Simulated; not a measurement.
# W(110) (Im-3m bulk, slab 7 Å thick) with one adsorbed N2 in a 2 × 2 cell: relaxation and tunnelling images, part 2 of 4

The task: relax W(110) (Im-3m bulk, slab 7 Å thick) with one adsorbed N2 in a 2 × 2 cell and compute the vacuum tail of its states by energy, as an STM tip samples it, and see how charge moves on adsorption.

DFT PBE+D3(BJ), scalar-relativistic, plane waves, PAW.

### Step 3. Densities by energy window

The COD cell was measured well above room temperature, so it is larger than a cold one.

The windows are in eV from the zero of bias; a denser mesh resolves them.

Contents of input.yaml:

```yaml
crystal:
  lattice:
    - [5.5332095, 0.0, 0.0]
    - [-1.84440316, 5.21675996, 0.0]
    - [0.0, 0.0, 27.8567701714]
  atoms:
    - { symbol: W, position: [0.2500000002, 0.2499999998, 0.3230812454] }
    - { symbol: W, position: [0.25, 0.7499999992, 0.3230812454] }
    - { symbol: W, position: [0.7500000008, 0.25, 0.3230812454] }
    - { symbol: W, position: [0.7500000006, 0.7499999994, 0.3230812454] }
    - { symbol: W, position: [0.0, 0.0, 0.4041718879] }
    - { symbol: W, position: [-2.0e-10, 0.4999999994, 0.4041718879] }
    - { symbol: W, position: [0.5000000006, 2.0e-10, 0.4041718879] }
    - { symbol: W, position: [0.5000000004, 0.4999999996, 0.4041718879] }
    - { symbol: W, position: [0.2500000002, 0.2499999998, 0.4844534831] }
    - { symbol: W, position: [0.25, 0.7499999992, 0.4842436593] }
    - { symbol: W, position: [0.7500000008, 0.25, 0.4836536097] }
    - { symbol: W, position: [0.7500000006, 0.7499999994, 0.4844534831] }
    - { symbol: W, position: [-0.0029015393, 0.0029015393, 0.5612508202] }
    - { symbol: W, position: [-0.0033824365, 0.4966175631, 0.5625241016] }
    - { symbol: W, position: [0.5033824369, 0.0033824365, 0.5625241016] }
    - { symbol: W, position: [0.5029015397, 0.4970984603, 0.5612508202] }
    - { symbol: "N", position: [0.25, 0.7499999992, 0.619793155] }
    - { symbol: "N", position: [0.25, 0.7499999992, 0.6614344097] }
basis:
  ecutwfc: 420.0
  fft_grid_basis: typed
kpoints:
  mp_grid: { grid: [11, 11, 1] }
hamiltonian:
  xc: pbe
  dispersion: d3bj
  pseudopotentials: { kind: paw }
scf:
  occupations: { method: gaussian, width: 0.1 }
output:
  forces: true
  eigenvalues: true
  band_densities:
    - { e_range: [-2.0, -1.0] }
    - { e_range: [-1.0, -0.5] }
    - { e_range: [-0.5, -0.25] }
    - { e_range: [-0.25, 0.0] }
    - { e_range: [0.0, 0.25] }
    - { e_range: [0.25, 0.5] }
    - { e_range: [0.5, 1.0] }
    - { e_range: [1.0, 1.5] }
  band_residual_tolerance: 1.0e-05
  write_potential: true
  elf: true
  write_density: true
  volumetric_format: npy
efield:
  axis: 3
  dipole_correction: true
  ramp_width: 0.04
checkpoint:
  read: start.run
  write: ck
  compress: false
  write_wavefunctions: false
  write_every: 100000
```

Command:

```sh
$ dft run input.yaml --threads 4 --pin off --max-ram 8847MiB --backend cpu --events-out ev --progress --plain --runs-dir out
```

The program printed:

```text
Warning: RAYON_NUM_THREADS=4 ignored (pool sized by the plan → 4); use --threads N
Engine: dft, aarch64-unknown-linux-gnu
Pseudopotentials: kind: paw
Pseudopotential: W, paw, valence charge 14, recommended cutoff 420 eV (normal), W.paw
Pseudopotential: N, paw, valence charge 5, recommended cutoff 420 eV (normal), N.paw
Functional definition: PBE
  parameter kappa = 0.804
  parameter beta = 0.06672455060314922
  exchange = pbe_x(kappa = kappa, mu = beta*pi^2/3)
  correlation = pbe_c(beta = beta)
Crystal: 18 atoms, lattice volume = 804.098 Å³
Basis set: ecut = 420 eV, 15737 PW (Γ), exchange–correlation on 80×80×384 points (8 copies of the dense FFT grid, shifted against one another)
Bands: 141, of which v1, the nominal top of the filled ones, is band 117 counted from 1 (116 counted from 0)
Symmetry: 4 space group operations
Space group: Cmm2 (ITA 35), of the structure as read, at distance tolerance 9.3e-5 Å
k-points: 36 of 121
Non-local potential: W, projectors of the file, l = 0: 3, l = 1: 2, l = 2: 2, l = 3: 1
Non-local potential: N, projectors of the file, l = 0: 2, l = 1: 2, l = 2: 1
PAW form: soft (Blöchl's): semilocal exchange-correlation on the pseudo side does not see the compensation charge
PAW one-centre angular grid: W, 590 points (default); XC on 64 Gauss nodes
PAW one-centre angular grid: N, 110 points (default); XC on 64 Gauss nodes
Initial density: read from a saved state, or passed on in memory by an earlier SCF of this step, an earlier step, the calling program or the single point that the run made first
Stability of the state it starts from, as read at its close in the unpolarized treatment: not read negative (Ritz values of 1 − χ₀K, real part plus size of imaginary part, from 1.1 to 1.2, by its mixing steps under the symmetry group of the SCF that read it)
Initial wavefunctions: pseudopotential atomic-orbital guess
Functional: x = pbe(κ = 0.804, μ = 0.2195149727645171), c = pbe(β = 0.06672455060314922)
iter 1 solved again at ethr=3.79e-5 eV; its pass at ethr=3.10e-3 eV (dr2=8.86e-2 eV) is discarded
SCF iter   1: F=—  HF=-166920.994558 eV  |F-HF|=—  |Δ(HF+E_count)|=         —  Δρ=1.20e-3  dr2=9.35e-2  ethr=3.79e-5  p=-0.054 e·Å  D=-1.21e-2 V/Å  ΔV_dip=0.34 eV  dr2_dipole=8.82e-4  V_vac-E_F(+/−)=5.29/4.95 eV  ⟨swp⟩=2.5  Hψ=32149  notcnv=0
efield: sawtooth ramp at fractional position 0.9800 (handed on by an earlier solve), width 0.0400; the density the first Hamiltonian is built on has a dipole p = -0.054 e·Å; the dipole correction subtracts the counter field D = -1.21e-2 V/Å, which shifts the + side's vacuum level by +0.34 eV against the − side's; the planar-averaged density in the ramp window peaks in size at 1.2e-6 e/Å³
preconditioner: auto → LDOS  [metal: Δε(μ)=0.007 eV  Ē_g=4.872 eV  σ=0.100 eV  W_gap=0.04  n_scr=134 (ndim 8)  ℏωp=13.4 eV  f_vac=0.590  D(μ)=13.76/eV (n_scr^D=76)  β→1.0]
SCF iter   2: F=—  HF=-166920.989797 eV  |F-HF|=—  |Δ(HF+E_count)|=   4.76e-3  Δρ=3.63e-4  dr2=3.46e-3  ethr=3.79e-5  p=-0.055 e·Å  D=-1.24e-2 V/Å  ΔV_dip=0.35 eV  dr2_dipole=1.94e-4  V_vac-E_F(+/−)=5.27/4.93 eV  ⟨swp⟩=1.9  Hψ=5515  notcnv=0
SCF iter   3: F=—  HF=-166920.990116 eV  |F-HF|=—  |Δ(HF+E_count)|=   3.19e-4  Δρ=8.28e-5  dr2=1.30e-4  ethr=1.48e-6  p=-0.054 e·Å  D=-1.23e-2 V/Å  ΔV_dip=0.34 eV  dr2_dipole=3.79e-6  V_vac-E_F(+/−)=5.27/4.93 eV  ⟨swp⟩=2.1  Hψ=6531  notcnv=0
SCF iter   4: F=—  HF=-166920.990176 eV  |F-HF|=—  |Δ(HF+E_count)|=   6.03e-5  Δρ=4.03e-5  dr2=2.66e-5  ethr=5.57e-8  p=-0.054 e·Å  D=-1.22e-2 V/Å  ΔV_dip=0.34 eV  dr2_dipole=3.23e-9  V_vac-E_F(+/−)=5.27/4.93 eV  ⟨swp⟩=2.5  Hψ=9365  notcnv=0
SCF iter   5: F=—  HF=-166920.990916 eV  |F-HF|=—  |Δ(HF+E_count)|=   7.40e-4  Δρ=1.93e-5  dr2=6.24e-6  ethr=1.14e-8  p=-0.054 e·Å  D=-1.22e-2 V/Å  ΔV_dip=0.34 eV  dr2_dipole=1.27e-7  V_vac-E_F(+/−)=5.27/4.93 eV  ⟨swp⟩=3.6  Hψ=10683  notcnv=0
SCF iter   6: F=—  HF=-166920.990917 eV  |F-HF|=—  |Δ(HF+E_count)|=   1.20e-6  Δρ=8.07e-6  dr2=1.32e-6  ethr=2.67e-9  p=-0.054 e·Å  D=-1.22e-2 V/Å  ΔV_dip=0.34 eV  dr2_dipole=3.53e-8  V_vac-E_F(+/−)=5.27/4.93 eV  ⟨swp⟩=2.0  Hψ=6941  notcnv=0
SCF iter   7: F=—  HF=-166920.990918 eV  |F-HF|=—  |Δ(HF+E_count)|=   7.07e-7  Δρ=3.02e-6  dr2=3.29e-7  ethr=5.62e-10  p=-0.054 e·Å  D=-1.22e-2 V/Å  ΔV_dip=0.34 eV  dr2_dipole=7.70e-9  V_vac-E_F(+/−)=5.27/4.93 eV  ⟨swp⟩=2.4  Hψ=7405  notcnv=0
SCF iter   8: F=-166920.990918 eV  HF=-166920.990918 eV  |F-HF|=7.38e-8  |Δ(HF+E_count)|=   2.31e-7  Δρ=9.61e-7  dr2=2.26e-8  ethr=4.27e-11  p=-0.054 e·Å  D=-1.22e-2 V/Å  ΔV_dip=0.34 eV  dr2_dipole=3.16e-9  V_vac-E_F(+/−)=5.27/4.93 eV  ⟨swp⟩=25.5  Hψ=48505  notcnv=0
SCF 1 converged in 8 iterations: F = -166920.990918 eV  dr2 = 2.26e-8
NSCF: frozen V_eff on 26 k-points
efield: sawtooth ramp at fractional position 0.9800 (kept from the solve that this one continues, or follows in the run), width 0.0400; the density the first Hamiltonian is built on has a dipole p = -0.054 e·Å; the dipole correction subtracts the counter field D = -1.22e-2 V/Å, which shifts the + side's vacuum level by +0.34 eV against the − side's; the planar-averaged density in the ramp window peaks in size at 1.2e-6 e/Å³
WARN: The output density's exchange-correlation potential varies sharply where the density is thin. Do not read a vacuum level from v_tot or v_xc, or from such a field of the output density. On a cell that repeats whose density bears no net charge and no dipole along the vacuum's axis use v_es (v_loc + v_h of the components); under efield.dipole_correction with no amplitude use v_es + v_field, which holds any external_charges[].barrier, or the levels of the report's work_function block, which leave it out; under a non-zero efield.amplitude the vacuum is tilted and has no level; on a cell that repeats and bears such a dipole with no correction it is tilted too, and efield.dipole_correction with no amplitude gives each side of its ramp a level where efield: is served; in a cell that repeats whose density bears a net charge (total_charge, or a fill off its count) it is curved and has none; of a slab under crystal.periodic whose density bears no net charge use v_es, which has a level on each side, short of where the two are joined; of another it falls or rises all the way out and has none; of a slab beside external_charges read slab_vacuum_level instead, which it has where they leave it neutral. The grid or the basis barely resolves most such structure, and the values can differ between equally converged runs; as a rule a tighter scf.convergence.dr2_threshold does not remove it. Where the density itself ripples (under the LDA too) a higher basis.ecutwfc lessens it. The files hold the spikes' plane waves up to the density's cutoff. Files: v_tot_of_output_density and the like, and their columns of v_z.tsv (output.write_potential); v_xc_of_output_density and the like, and their columns of v_comp_z.tsv (output.write_potential_components). Measured: with its Gaussian average of σ = 0.25 Å subtracted twice, the exchange-correlation potential is over 0.1 eV at 134 of the grid points where the equally averaged density (valence and model cores) is under 1e-3 e/Å³, and 0.174 eV at the most among them, at an averaged density of 4.2e-4 e/Å³. The input density's (outcome.potential() and, of a run that writes arrays, v_tot and v_xc) is over 0.1 eV, so measured, at 181 points of its own thin density, 0.172 eV at the most. See output.write_potential in the manual, Limitations
SCF converged after 8 iterations
Free energy (F): -166920.990918 eV
Harris-Foulkes:  -166920.990918 eV  (|F-HF|=7.38e-8)
Internal energy: -166920.922537 eV  (E = F + TS)
E sigma→0 (E₀):  -166920.956727 eV
Entropy (-TS):   -0.068381 eV (-3.799 meV/atom)
Fermi energy:    4.014950 eV
Dipole field:    D = -0.012127 V/Å  (p = -0.053889 e·Å, saw-weighted, corrected)
Work function:   Φ+ = 5.2694 eV   Φ− = 4.9316 eV
Levels:          The Fermi level and band energies are counted from a zero that moves with the ramp; work functions are not
--- Per-component energies (eV) ---
  E_band       = -5505.430015
  E_kinetic    = 7417.465972
  E_local      = -363388.254277  (includes V_loc(G=0)·N_el)
  E_nonlocal   = 110.721954
  E_hartree    = 178168.348223
  E_xc         = -4367.666376
  E_vxc        = -3941.992276  (∫ρ·V_xc dr)
  E_paw        = -137253.346530  (= ΣΔE_a)
  E_vpaw       = -2036.256404  (= ΣTr[D̂ρ^β])
  E_aug_tail   = -0.000792  (compensation charges beyond the density's cutoff)
  E_efield     = 0.000327  (sawtooth field / dipole correction)
  E_vefield    = -3.812227  (∫n·V_field dr)
  E_ewald      = 152399.952479
  E_disp       = -8.143516  (pairwise vdW)
  E_smearing   = -0.068381  (= −TS)
  E_closure    = -0.000000  (closes the sum)
  Σ components = -166920.990918   (vs F -166920.990918, Δ=0.00e0)
--- Forces (eV/Å), atoms counted from 1 ---
  atom   1  W      0.00000000    -0.00000000     0.89042799
  atom   2  W      0.00000000     0.00000000     0.81214737
  atom   3  W      0.00000000     0.00000000     0.85710952
  atom   4  W     -0.00000000     0.00000000     0.89042799
  atom   5  W     -0.00463217     0.00327544    -0.83190980
  atom   6  W      0.00141199     0.00199686    -0.79483505
  atom   7  W     -0.00141199    -0.00199686    -0.79483505
  atom   8  W      0.00463217    -0.00327544    -0.83190980
  atom   9  W      0.00000000     0.00000000    -0.08674634
  atom  10  W      0.00000000    -0.00000000    -0.00838722
  atom  11  W     -0.00000000     0.00000000     0.05186578
  atom  12  W      0.00000000     0.00000000    -0.08674634
  atom  13  W     -0.02124716     0.01502401     0.08254065
  atom  14  W     -0.01543927    -0.02183443    -0.08484092
  atom  15  W      0.01543927     0.02183443    -0.08484092
  atom  16  W      0.02124716    -0.01502401     0.08254065
  atom  17  N      0.00000000     0.00000000    -0.07950120
  atom  18  N     -0.00000000     0.00000000     0.01749430
  max |Σ_I F_I| component: 1.59e-6 eV/Å
--- Band table (eV; the first three rows and the last of 36) ---
  k-point 0: bands = ["-70.1527", "-70.0966", "-70.0630", "-70.0542", "-70.0509", "-70.0338", "-70.0234", "-70.0229", "-70.0131", "-69.9858", "-69.9791", "-69.9357", "-69.9342", "-69.9179", "-69.9017", "-69.8783", "-34.9780", "-34.9742", "-34.9728", "-34.9720", "-34.9443", "-34.9206", "-34.8104", "-34.7849", "-34.6955", "-34.6245", "-34.6178", "-34.6161", "-34.6062", "-34.6034", "-34.5907", "-34.5435", "-34.4387", "-34.3760", "-34.3212", "-34.2740", "-34.2654", "-34.2469", "-34.2104", "-34.2032", "-34.1891", "-34.1838", "-34.1805", "-34.1732", "-34.1630", "-34.1315", "-34.0889", "-33.9987", "-33.9016", "-33.8973", "-33.8778", "-33.8754", "-33.8577", "-33.8435", "-33.8413", "-33.8313", "-33.7884", "-33.7843", "-33.7331", "-33.6968", "-33.6854", "-33.6842", "-33.6647", "-33.5876", "-18.7838", "-7.4849", "-4.9632", "-3.4916", "-3.4326", "-3.2906", "-2.4151", "-2.0244", "-1.9021", "-1.8178", "-1.7830", "-1.7441", "-1.7410", "-1.5996", "-1.4099", "-1.3065", "-0.6414", "-0.6199", "-0.5743", "-0.5568", "-0.3866", "-0.2807", "0.0242", "0.6129", "0.6987", "0.7151", "0.7247", "0.7262", "0.9018", "1.1371", "1.1511", "1.1772", "1.3313", "1.3695", "1.9103", "2.1606", "2.4502", "2.5362", "2.5960", "2.6003", "2.6127", "2.6248", "2.6879", "2.7811", "2.9395", "3.0791", "3.7705", "4.2865", "4.3296", "4.4337", "4.5630", "4.6273", "4.6890", "4.7185", "4.8637", "5.0142", "5.3852", "5.5446", "5.5711", "5.6014", "5.7714", "5.7760", "5.7935", "5.8182", "5.8442", "5.9579", "5.9895", "6.1427", "6.1526", "6.1905", "6.1941", "6.2361", "6.3464", "6.4509", "6.5143", "6.6950", "6.7068"]
  k-point 1: bands = ["-70.1510", "-70.0954", "-70.0640", "-70.0572", "-70.0487", "-70.0344", "-70.0231", "-70.0228", "-70.0126", "-69.9865", "-69.9782", "-69.9358", "-69.9340", "-69.9179", "-69.9026", "-69.8793", "-34.9713", "-34.9671", "-34.9615", "-34.9595", "-34.9331", "-34.9135", "-34.8011", "-34.7763", "-34.6879", "-34.6286", "-34.6136", "-34.6077", "-34.6028", "-34.6004", "-34.5879", "-34.5341", "-34.4409", "-34.3768", "-34.3332", "-34.2906", "-34.2761", "-34.2425", "-34.2203", "-34.2115", "-34.1858", "-34.1793", "-34.1756", "-34.1670", "-34.1439", "-34.1337", "-34.0829", "-33.9968", "-33.9121", "-33.9046", "-33.8852", "-33.8812", "-33.8587", "-33.8535", "-33.8492", "-33.8411", "-33.7958", "-33.7811", "-33.7414", "-33.7043", "-33.6975", "-33.6837", "-33.6741", "-33.5973", "-18.7837", "-7.4756", "-4.8965", "-3.5080", "-3.3642", "-3.2780", "-2.3839", "-1.9527", "-1.8770", "-1.7896", "-1.7338", "-1.7308", "-1.6840", "-1.5548", "-1.3620", "-1.2703", "-0.6977", "-0.5814", "-0.4995", "-0.4750", "-0.3346", "-0.2407", "0.0509", "0.6288", "0.7054", "0.7361", "0.7516", "0.7686", "0.8890", "1.1548", "1.1881", "1.2192", "1.3407", "1.3835", "1.8901", "2.1651", "2.3608", "2.4366", "2.4776", "2.5124", "2.5246", "2.6104", "2.6819", "2.7579", "2.9107", "3.1583", "3.6901", "4.0977", "4.2849", "4.3366", "4.4443", "4.4920", "4.5471", "4.6291", "4.9716", "4.9982", "5.2565", "5.4039", "5.5104", "5.5597", "5.6482", "5.6796", "5.7354", "5.7740", "5.8589", "5.8892", "6.0856", "6.0924", "6.1628", "6.2082", "6.2227", "6.2457", "6.2871", "6.4371", "6.4703", "6.5862", "6.6819"]
  k-point 2: bands = ["-70.1461", "-70.0920", "-70.0691", "-70.0594", "-70.0468", "-70.0359", "-70.0229", "-70.0211", "-70.0114", "-69.9888", "-69.9755", "-69.9367", "-69.9332", "-69.9173", "-69.9053", "-69.8821", "-34.9565", "-34.9418", "-34.9313", "-34.9262", "-34.9039", "-34.8859", "-34.7791", "-34.7544", "-34.6663", "-34.6419", "-34.6114", "-34.6058", "-34.6004", "-34.5722", "-34.5588", "-34.5088", "-34.4433", "-34.3802", "-34.3537", "-34.3227", "-34.2825", "-34.2537", "-34.2501", "-34.2191", "-34.1928", "-34.1864", "-34.1615", "-34.1456", "-34.1354", "-34.0976", "-34.0692", "-33.9965", "-33.9475", "-33.9163", "-33.9113", "-33.9048", "-33.8801", "-33.8720", "-33.8630", "-33.8533", "-33.8177", "-33.7867", "-33.7630", "-33.7389", "-33.7150", "-33.6964", "-33.6816", "-33.6205", "-18.7835", "-7.4509", "-4.7010", "-3.5226", "-3.2934", "-3.1480", "-2.3080", "-1.9228", "-1.7434", "-1.7066", "-1.6420", "-1.5714", "-1.5175", "-1.4178", "-1.2170", "-1.1653", "-0.7601", "-0.4355", "-0.3840", "-0.2815", "-0.1995", "-0.1235", "0.1373", "0.6703", "0.7483", "0.7582", "0.8387", "0.8521", "0.8721", "1.2149", "1.3028", "1.3390", "1.3703", "1.4443", "1.7827", "2.1232", "2.1579", "2.1903", "2.3019", "2.3364", "2.3552", "2.4288", "2.5661", "2.6371", "3.0097", "3.2231", "3.5677", "3.8255", "3.8641", "4.0399", "4.0947", "4.1273", "4.2255", "4.5001", "4.9185", "5.0474", "5.0910", "5.1846", "5.2023", "5.4021", "5.5661", "5.5825", "5.6586", "5.7271", "5.7920", "5.8507", "5.9481", "6.0093", "6.0975", "6.1441", "6.2098", "6.2876", "6.3050", "6.3758", "6.4968", "6.5398", "6.5804"]
  k-point 35: bands = ["-70.1048", "-70.0871", "-70.0646", "-70.0549", "-70.0543", "-70.0467", "-70.0291", "-70.0246", "-70.0109", "-69.9977", "-69.9438", "-69.9334", "-69.9325", "-69.9252", "-69.9178", "-69.9176", "-34.8068", "-34.7657", "-34.7645", "-34.7515", "-34.7315", "-34.7237", "-34.5743", "-34.5352", "-34.5089", "-34.5065", "-34.4965", "-34.4405", "-34.4295", "-34.4119", "-34.3898", "-34.3775", "-34.3667", "-34.3645", "-34.3388", "-34.3065", "-34.2966", "-34.2656", "-34.2485", "-34.2306", "-34.2170", "-34.1995", "-34.1822", "-34.1743", "-34.1581", "-34.1441", "-34.1350", "-34.1269", "-34.1249", "-34.0882", "-34.0659", "-34.0650", "-34.0495", "-34.0488", "-34.0117", "-33.9696", "-33.9628", "-33.9343", "-33.9255", "-33.9179", "-33.8928", "-33.8725", "-33.8601", "-33.8232", "-18.7825", "-7.3754", "-3.4872", "-3.2830", "-2.9606", "-2.4321", "-2.1802", "-1.5437", "-1.1393", "-1.0906", "-1.0899", "-0.5893", "-0.5386", "-0.5115", "-0.4295", "-0.2962", "-0.2029", "0.2240", "0.2404", "0.6052", "0.7207", "0.7250", "0.8124", "0.8232", "0.9993", "1.1225", "1.1263", "1.1836", "1.2110", "1.2987", "1.6709", "1.6787", "1.7259", "1.8328", "1.9390", "1.9643", "2.0178", "2.1771", "2.2964", "2.3854", "2.5137", "2.7667", "2.7689", "2.8050", "2.8419", "2.9494", "3.0316", "3.0523", "3.1179", "3.1417", "3.1913", "3.2959", "3.3921", "3.4616", "3.7704", "3.8121", "3.8759", "3.9898", "4.1320", "4.3006", "4.4716", "4.5052", "4.5182", "4.6339", "4.6904", "4.9631", "4.9942", "5.0880", "5.1907", "5.1968", "5.2975", "5.7091", "5.8641", "5.9575", "6.0474", "6.0537", "6.2865"]
--- Band densities, each state counted as filled ---
  window                                       electrons  max residual (eV)  cut levels
  e_range: [-2, -1]                            18.380165             3.4e-9           0
  e_range: [-1, -0.5]                           6.000000             3.5e-9           0
  e_range: [-0.5, -0.25]                        3.041322             3.5e-9           0
  e_range: [-0.25, 0]                           3.520661             6.5e-9           0
  e_range: [0, 0.25]                            3.305785             4.9e-6           0
  e_range: [0.25, 0.5]                          3.752066             3.4e-6           0
  e_range: [0.5, 1]                             7.702479             3.5e-6           0
  e_range: [1, 1.5]                             8.909091             3.5e-6           0
```

Wall time 7.3 min (4 threads of Arm Neoverse V2, shared host); peak memory 4.7 GiB.

From the log: work function 5.27 eV (top face), 4.93 eV (bottom face); dipole along +c -0.054 e·Å per cell.

band_densities.tsv:

```
# window	n_electrons	max_residual_ev	n_cut_levels
# fermi_ev = 4.014950
# range_zeros_ev = 4.014950
# range_zeros_ev: from where a range's energies are measured, in spin up and in spin down where the run solves two channels
e_range_-2_-1	18.380165	3.444e-9	0
e_range_-1_-0.5	6.000000	3.530e-9	0
e_range_-0.5_-0.25	3.041322	3.529e-9	0
e_range_-0.25_0	3.520661	6.451e-9	0
e_range_0_0.25	3.305785	4.926e-6	0
e_range_0.25_0.5	3.752066	3.448e-6	0
e_range_0.5_1	7.702479	3.486e-6	0
e_range_1_1.5	8.909091	3.507e-6	0
```

[end of part 2 of 4]
